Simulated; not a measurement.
**SiH₃Br (singlet): inputs that go wrong at a displaced geometry (v1)**

2 inputs are run for SiH₃Br (singlet) as typed; the log has to tell whether the result can be used and what must change.

Computed with an electronic-structure code, Gaussian basis. Level: the settings change from run to run.

15 further runs of the same task are left out: 1 for a known fault of the program, 6 that didn't finish, 8 set aside as unsound or not needed.

### Step 1. What is computed

The geometry is a PBE0/def2-TZVP stationary point (not a proven minimum) with its atoms shifted at random (size 0.040 Å). No spin-orbit coupling is included. 

5 atoms, charge 0, spin multiplicity 1.

Atoms are counted from 1 here; the program's logs count them from 0.

Bond lengths: Si1–Br2 2.219 Å, Si1–H3 1.508 Å, Si1–H4 1.489 Å, Si1–H5 1.577 Å. Angles: Br2–Si1–H3 106.6°, Br2–Si1–H4 110.6°, Br2–Si1–H5 110.6°, H3–Si1–H4 113.3°, H3–Si1–H5 107.5°, H4–Si1–H5 108.3°.

### Step 2. Input 1

in.yaml

```yaml
crystal:
  periodic: [false, false, false]
  atoms:
    - {symbol: Si, position_ang: [-1.583299, 0.000526, 0.013344]}
    - {symbol: Br, position_ang: [0.635469, -0.000336, -0.003307]}
    - {symbol: H, position_ang: [-2.013368, 1.445247, -0.037416]}
    - {symbol: H, position_ang: [-2.098620, -0.726307, 1.206208]}
    - {symbol: H, position_ang: [-2.147054, -0.706968, -1.278469]}
basis:
  gaussian: {orbitals: cc-pVDZ}
correlation: {method: fic_mrcisd_q, electrons: all, active_space: {window: {electrons: 2, orbitals: 2}, places: [1, 2]}}
```

Command:

```
> dft run in.yaml --threads 1 --pin off --events-out ev --progress --plain --max-ram 2393MiB
```

The log of the run:

```text
Error: invalid value for `correlation.active_space`: name one of window, places and ras
```

Wall time 0.03 s (1 thread of Arm Neoverse V1, shared host).

What is wrong: The run was refused. The active space is defined twice. Cure: keep one definition.

### Step 3. Input 2

in.yaml

```yaml
crystal:
  periodic: [false, false, false]
  atoms:
    - {symbol: Si, position_ang: [-2.991960, 0.000994, 0.025216]}
    - {symbol: Br, position_ang: [1.200846, -0.000635, -0.006249]}
    - {symbol: H, position_ang: [-3.804662, 2.731083, -0.070705]}
    - {symbol: H, position_ang: [-3.965762, -1.372502, 2.279371]}
    - {symbol: H, position_ang: [-4.057288, -1.335957, -2.415923]}
basis:
  gaussian: {orbitals: cc-pVDZ}
correlation: {active_space: {ras: {orbitals: [12, 0, 34], electrons: 24, max_holes: 2, max_particles: 2}, fixed_orbitals: true}}
accuracy: high
```

Same command.

The log of the run:

```text
Functional definition: HF
  name "HF"
  cite "Fock, Z. Phys. 61, 126 (1930) doi:10.1007/BF01340294"
  parent pbe
  exchange = exact_x
  correlation = 0
1082 factors; integrals over basis functions are off by at most 1.0e-7 eV
mean field evaluation 1: about -77888.5834 eV, gradient 2.0e1 eV
mean field evaluation 2: about -77888.5983 eV, gradient 2.0e1 eV
mean field evaluation 4: about -77890.9568 eV, gradient 7.2e0 eV
mean field evaluation 8: about -77891.9061 eV, gradient 4.2e-1 eV
mean field evaluation 16: about -77891.9053 eV, gradient 5.7e-8 eV
mean field evaluation 32: about -77891.8808 eV, gradient 5.5e-1 eV
mean field evaluation 64: about -77883.5363 eV, gradient 7.7e0 eV
mean field evaluation 96: about -77891.5543 eV, gradient 3.0e0 eV
mean field -77891.90530731 eV, -2862.4747230138 hartree, gradient 8.2e-8 eV, S^2 0.000000; 7 other end points of the search recorded, 0 dependent functions left out
reference -77891.90530731 eV, -2862.4747230138 hartree; 26, 26 occupied and 34, 34 virtual orbitals, 1082 factors
state -77900.23095926 eV, -2862.7806850799 hartree
Total energy: -77900.23095926 eV, -2862.7806850799 hartree
```

Run time: 24 s. Hardware: 1 thread of Arm Neoverse V1, shared host.

What is wrong: The run converged, which proves nothing about the input. The coordinates are scaled by the bohr-ångström factor. The shortest distance is 2.81 Å, against 1.49 Å in the geometry of step 1. Its energy belongs to another geometry. Cure: restore the coordinates in ångström.

### Step 4. Summary

| input | level | ended | cause | time |
| --- | --- | --- | --- | --- |
| 1 | MRCISD+Q(2,2)/cc-pVDZ | refused | the active space is defined twice | 0.03 s |
| 2 | CISD/cc-pVDZ | converged | the coordinates are scaled by the bohr-ångström factor | 24 s |

1 refused, 1 converged. The input that converges on a wrong geometry or spin is the dangerous one: no error points at it, so geometry and ⟨S²⟩ have to be checked.
